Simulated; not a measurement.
# CH₇BFInOSi: one molecule under many settings, part 2 of 2

Gaussian basis; the settings change from run to run.

## 6. B3LYP5/ANO-RCC-VTZP

Options: charge +1, multiplicity 2, atoms shaken by 0.15 Å, a grid of angular degree 23, a point charge of -1.00 e beside it.

in.yaml reads:

```yaml
crystal:
  periodic: [false, false, false]
  atoms:
    - {symbol: B, position_ang: [1.445869, -2.987820, -0.787231]}
    - {symbol: O, position_ang: [1.541568, -1.490218, -0.581443]}
    - {symbol: In, position_ang: [0.492679, -0.021279, -0.887229]}
    - {symbol: F, position_ang: [-0.437524, -0.239725, -2.684338]}
    - {symbol: C, position_ang: [0.013075, 1.732770, 0.082316]}
    - {symbol: Si, position_ang: [-1.479953, 1.483903, 1.316001]}
    - {symbol: H, position_ang: [2.334198, -3.917558, -0.526504]}
    - {symbol: H, position_ang: [0.627241, -3.225944, -1.155712]}
    - {symbol: H, position_ang: [-0.073456, 2.209695, -0.507713]}
    - {symbol: H, position_ang: [1.109329, 1.812647, 0.565248]}
    - {symbol: H, position_ang: [-2.613963, 1.180531, 0.661909]}
    - {symbol: H, position_ang: [-1.642582, 2.739988, 2.136299]}
    - {symbol: H, position_ang: [-1.121256, 0.401776, 2.228408]}
basis:
  gaussian: {orbitals: ANO-RCC-VTZP, final_grid: {core_spheres: 8, valence_spheres: 7, degree: 23}, point_charges: [{charge: -1.00, position_ang: [7.023, 0.917, 0.877]}]}
total_charge: 1
magnetization: {spin_polarized: true, initial_magnetization: 1}
hamiltonian: {xc: {name: B3LYP5}}
output: {forces: true}
```

Launch:

```console
dft run in.yaml --threads 2 --pin off --events-out ev --progress --plain --max-ram 32768MiB --backend cuda --devices 0, --max-vram 18GiB
```

Standard output, cut to the lines that bear on the results:

```text
Functional definition: B3LYP5
  name "B3LYP5"
  cite "Stephens, Devlin, Chabalowski & Frisch, J. Phys. Chem. 98, 11623 (1994) doi:10.1021/j100096a001"
  cite "Becke, Phys. Rev. A 38, 3098 (1988) doi:10.1103/PhysRevA.38.3098"
  cite "Lee, Yang & Parr, Phys. Rev. B 37, 785 (1988) doi:10.1103/PhysRevB.37.785"
  cite "Vosko, Wilk & Nusair, Can. J. Phys. 58, 1200 (1980) doi:10.1139/p80-159"
[...]
2420 factors; their error is unknown
[...]
mean field -174501.47302363 eV, -6412.8108522717 hartree, gradient 5.9e-6 eV, S^2 0.758415; 12 other end points of the search recorded, 0 dependent functions left out
[...]
reference -174501.47340374 eV, -6412.8108662404 hartree; 49, 48 occupied and 271, 272 virtual orbitals, 2420 factors
Total energy: -174501.47340374 eV, -6412.8108662404 hartree
Relativity: scalar
[...]
Atom 3 at    -0.437524    -0.239725    -2.684338 Å, force     0.453395     0.087927     1.011738 eV/Å
Atom 4 at     0.013075     1.732770     0.082316 Å, force     5.084917   -18.368139    25.049830 eV/Å
Atom 5 at    -1.479953     1.483903     1.316001 Å, force     3.167370     1.197249     1.488913 eV/Å
Atom 6 at     2.334198    -3.917558    -0.526504 Å, force    -1.165570     1.928404    -0.146598 eV/Å
Atom 7 at     0.627241    -3.225944    -1.155712 Å, force   -11.262519    -3.284826    -5.238058 eV/Å
Atom 8 at    -0.073456     2.209695    -0.507713 Å, force    -3.601572    19.692859   -23.326619 eV/Å
Atom 9 at     1.109329     1.812647     0.565248 Å, force    -2.415987     0.250066    -0.698693 eV/Å
Atom 10 at    -2.613963     1.180531     0.661909 Å, force    -2.673926    -0.659603    -1.763472 eV/Å
Atom 11 at    -1.642582     2.739988     2.136299 Å, force     0.155574    -0.163410    -0.325010 eV/Å
Atom 12 at    -1.121256     0.401776     2.228408 Å, force     0.142679    -0.308293     0.153417 eV/Å
Dipole moment:     0.456971    -0.077209     0.764687 e Å
```

Wall time 31 s (1 × H100 (card shared with other runs) with 2 threads of AMD EPYC 7R13, shared host); peak host memory 1.4 GiB.

Largest force 31.476 eV/Å, ⟨S²⟩ 0.758.

## 7. SPW92/ANO-RCC-VTZP

Options: high accuracy.

in.yaml reads:

```yaml
crystal:
  periodic: [false, false, false]
  atoms:
    - {symbol: B, position_ang: [1.459006, -2.860864, -0.711751]}
    - {symbol: O, position_ang: [1.673861, -1.549566, -0.542003]}
    - {symbol: In, position_ang: [0.420341, -0.069418, -0.997482]}
    - {symbol: F, position_ang: [-0.325422, -0.405563, -2.764893]}
    - {symbol: C, position_ang: [0.002634, 1.684633, 0.116440]}
    - {symbol: Si, position_ang: [-1.383574, 1.472326, 1.358028]}
    - {symbol: H, position_ang: [2.356860, -3.621576, -0.449923]}
    - {symbol: H, position_ang: [0.394845, -3.285358, -1.100392]}
    - {symbol: H, position_ang: [-0.245364, 2.459343, -0.612654]}
    - {symbol: H, position_ang: [0.929987, 1.961930, 0.623473]}
    - {symbol: H, position_ang: [-2.630412, 1.070153, 0.655524]}
    - {symbol: H, position_ang: [-1.628170, 2.738677, 2.096463]}
    - {symbol: H, position_ang: [-1.024582, 0.405272, 2.329180]}
basis:
  gaussian: {orbitals: ANO-RCC-VTZP}
hamiltonian: {xc: {name: SPW92}}
accuracy: high
output: {forces: true}
```

The command is unchanged.

Standard output, cut to the lines that bear on the results:

```text
Functional definition: SPW92
  name "SPW92"
  cite "Dirac, Proc. Camb. Phil. Soc. 26, 376 (1930) doi:10.1017/S0305004100016108"
  cite "Slater, Phys. Rev. 81, 385 (1951) doi:10.1103/PhysRev.81.385"
  cite "Perdew & Wang, Phys. Rev. B 45, 13244 (1992) doi:10.1103/PhysRevB.45.13244"
[...]
6140 factors; integrals over basis functions are off by at most 4.7e-9 eV
[...]
mean field -174281.06547641 eV, -6404.7110243090 hartree, gradient 3.8e-8 eV, S^2 0.000000; 0 other end points of the search recorded, 0 dependent functions left out
[...]
reference -174281.06549037 eV, -6404.7110248221 hartree; 49, 49 occupied and 271, 271 virtual orbitals, 6140 factors
Total energy: -174281.06549037 eV, -6404.7110248221 hartree
Relativity: scalar
Atom 0 at     1.459006    -2.860864    -0.711751 Å, force    -0.109209     0.235733    -0.026408 eV/Å
[...]
Atom 3 at    -0.325422    -0.405563    -2.764893 Å, force     0.080338     0.006002     0.162520 eV/Å
Atom 4 at     0.002634     1.684633     0.116440 Å, force    -0.185122    -0.360969     0.013741 eV/Å
Atom 5 at    -1.383574     1.472326     1.358028 Å, force     0.168344    -0.070714    -0.192748 eV/Å
Atom 6 at     2.356860    -3.621576    -0.449923 Å, force     0.170943    -0.036206     0.059520 eV/Å
Atom 7 at     0.394845    -3.285358    -1.100392 Å, force    -0.129041    -0.017903    -0.055926 eV/Å
Atom 8 at    -0.245364     2.459343    -0.612654 Å, force    -0.063492     0.162032    -0.206433 eV/Å
Atom 9 at     0.929987     1.961930     0.623473 Å, force     0.241702     0.029410     0.110262 eV/Å
Atom 10 at    -2.630412     1.070153     0.655524 Å, force    -0.119231    -0.036390    -0.071494 eV/Å
Atom 11 at    -1.628170     2.738677     2.096463 Å, force    -0.002594     0.147023     0.061358 eV/Å
Atom 12 at    -1.024582     0.405272     2.329180 Å, force     0.039466    -0.102353     0.093743 eV/Å
Dipole moment:    -0.067410     0.775579     0.520600 e Å
```

Wall time 1.9 min (1 × H100 (card shared with other runs) with 2 threads of AMD EPYC 7R13, shared host); peak host memory 2.1 GiB.

Largest force 0.406 eV/Å, dipole 4.50 D.

## 8. B97/def2-SVPD

Set apart from the defaults: charge -1, multiplicity 2, restricted open-shell orbitals, the search for lower states set to full.

Changes to in.yaml since step 7:

```diff
@@ -17,5 +17,6 @@
 basis:
-  gaussian: {orbitals: ANO-RCC-VTZP}
-hamiltonian: {xc: {name: SPW92}}
-accuracy: high
-output: {forces: true}
+  gaussian: {orbitals: def2-SVPD}
+total_charge: -1
+magnetization: {spin_polarized: false, initial_magnetization: 1}
+hamiltonian: {xc: {name: B97}}
+scf: {lower_state_search: full}
```

Launch:

```console
dft run in.yaml --threads 2 --pin off --events-out ev --progress --plain --max-ram 32768MiB --backend cpu
```

Standard output, cut to the lines that bear on the results:

```text
Functional definition: B97
  name "B97"
  cite "Becke, J. Chem. Phys. 107, 8554 (1997) doi:10.1063/1.475007"
[...]
      + integral(e_c_pw_opposite_spin*poly(b97_u_opposite, cos0, cos1, cos2))
1767 factors; their error is unknown
[...]
mean field -19635.29091760 eV, -721.5836319438 hartree, gradient 1.6e-5 eV, S^2 0.750000; 13 other end points of the search recorded, 0 dependent functions left out
reference -19635.29100289 eV, -721.5836350779 hartree; 36, 35 occupied and 162, 163 virtual orbitals, 1767 factors
Total energy: -19635.29100289 eV, -721.5836350779 hartree
```

It took 2.7 min on 2 threads of AMD EPYC 7R13, shared host; peak memory 1.3 GiB.

## 9. RPBE/def2-TZVP

Options: atoms shaken by 0.15 Å, finite nuclei, D3(BJ) with three-body dispersion, relativity set to none.

in.yaml reads:

```yaml
crystal:
  periodic: [false, false, false]
  atoms:
    - {symbol: B, position_ang: [1.296737, -3.060594, -0.854714]}
    - {symbol: O, position_ang: [1.712856, -1.621881, -0.501283]}
    - {symbol: In, position_ang: [0.287717, 0.064315, -1.132272]}
    - {symbol: F, position_ang: [-0.348367, -0.259276, -2.422290]}
    - {symbol: C, position_ang: [-0.113850, 1.881969, -0.038326]}
    - {symbol: Si, position_ang: [-1.539148, 1.583698, 1.231957]}
    - {symbol: H, position_ang: [2.372299, -3.312822, -0.733682]}
    - {symbol: H, position_ang: [0.265830, -3.374654, -0.930232]}
    - {symbol: H, position_ang: [0.165296, 2.543834, -0.517187]}
    - {symbol: H, position_ang: [0.981081, 2.137335, 0.465280]}
    - {symbol: H, position_ang: [-2.827062, 1.179474, 0.703110]}
    - {symbol: H, position_ang: [-1.525953, 2.760627, 2.108822]}
    - {symbol: H, position_ang: [-1.134262, 0.533778, 2.196869]}
basis:
  gaussian: {orbitals: def2-TZVP, nuclear_model: gaussian}
hamiltonian: {xc: {name: RPBE}, dispersion: d3bjatm, pseudopotentials: {relativity: none}}
output: {forces: true}
```

Same command.

Standard output, cut to the lines that bear on the results:

```text
Functional definition: RPBE
  name "RPBE"
  cite "Hammer, Hansen & Nørskov, Phys. Rev. B 59, 7413 (1999) doi:10.1103/PhysRevB.59.7413"
  cite "Perdew, Burke & Ernzerhof, Phys. Rev. Lett. 77, 3865 (1996) doi:10.1103/PhysRevLett.77.3865"
[...]
1604 factors; their error is unknown
[...]
mean field -19637.90755423 eV, -721.6797915661 hartree, gradient 2.0e-5 eV, S^2 0.000000; 0 other end points of the search recorded, 0 dependent functions left out
[...]
reference -19637.90763011 eV, -721.6797943548 hartree; 35, 35 occupied and 218, 218 virtual orbitals, 1604 factors
Total energy: -19639.54704671 eV, -721.7400418034 hartree
Atom 0 at     1.296737    -3.060594    -0.854714 Å, force     3.380577     6.632990     1.914623 eV/Å
Atom 1 at     1.712856    -1.621881    -0.501283 Å, force    -3.162490    -1.060078    -1.582924 eV/Å
[...]
Atom 3 at    -0.348367    -0.259276    -2.422290 Å, force   -16.684445    -8.937343   -34.256961 eV/Å
Atom 4 at    -0.113850     1.881969    -0.038326 Å, force    -1.346157   -11.519588    10.215597 eV/Å
Atom 5 at    -1.539148     1.583698     1.231957 Å, force     2.317249     0.725295    -0.152155 eV/Å
Atom 6 at     2.372299    -3.312822    -0.733682 Å, force     2.140450    -2.839702    -0.263856 eV/Å
Atom 7 at     0.265830    -3.374654    -0.930232 Å, force    -3.398923    -1.331682    -0.632510 eV/Å
Atom 8 at     0.165296     2.543834    -0.517187 Å, force     2.416318    12.329807    -9.925209 eV/Å
Atom 9 at     0.981081     2.137335     0.465280 Å, force    -2.090528    -1.620613     0.676236 eV/Å
Atom 10 at    -2.827062     1.179474     0.703110 Å, force    -0.675598    -0.006774    -0.555381 eV/Å
Atom 11 at    -1.525953     2.760627     2.108822 Å, force    -0.533811     0.580172     0.190883 eV/Å
Atom 12 at    -1.134262     0.533778     2.196869 Å, force     0.168346    -0.444754    -0.141884 eV/Å
Dipole moment:    -0.410095     0.612074    -0.180343 e Å
```

Run time: 5.5 s. Hardware: 2 threads of AMD EPYC 7R13, shared host.

Largest force 39.402 eV/Å, dipole 3.64 D.

## 10. All runs side by side

```
              level  charge  multiplicity              geometry  functions  energy (eV)     time
   BLYP/def2-mTZVPP       0             1                shaken        184   -19632.057     17 s
    B3LYP/def2-TZVP       1             2               relaxed        253   -19641.015     57 s
     wB97M-V/STO-3G       1             2               relaxed         63  -168980.811     18 s
      B3LYP5/STO-3G       0             1  shaken, point charge         63  -168971.154    3.3 s
B3LYP5/ANO-RCC-VTZP       1             2  shaken, point charge        320  -174501.473     31 s
 SPW92/ANO-RCC-VTZP       0             1               relaxed        320  -174281.065  1.9 min
      B97/def2-SVPD      -1             2               relaxed        198   -19635.291  2.7 min
     RPBE/def2-TZVP       0             1                shaken        253   -19639.547    5.5 s
```

## 11. Outcome

What follows sums up all 2 parts.

```
quantity                   value
    runs                       8
quickest    B3LYP5/STO-3G, 3.3 s
 slowest  B97/def2-SVPD, 2.7 min
```

In words: The runs differ in state or geometry as well as level, so their energies can't be set against each other. B97/def2-SVPD took 48 times as long as B3LYP5/STO-3G. The jobs differ in tasks and options as well as level. At the PBE0-D4/def2-TZVP geometry and in the same state, runs without warnings or point charges leave forces up to 0.41 eV/Å (SPW92/ANO-RCC-VTZP), against 59.7 eV/Å where the atoms were moved.
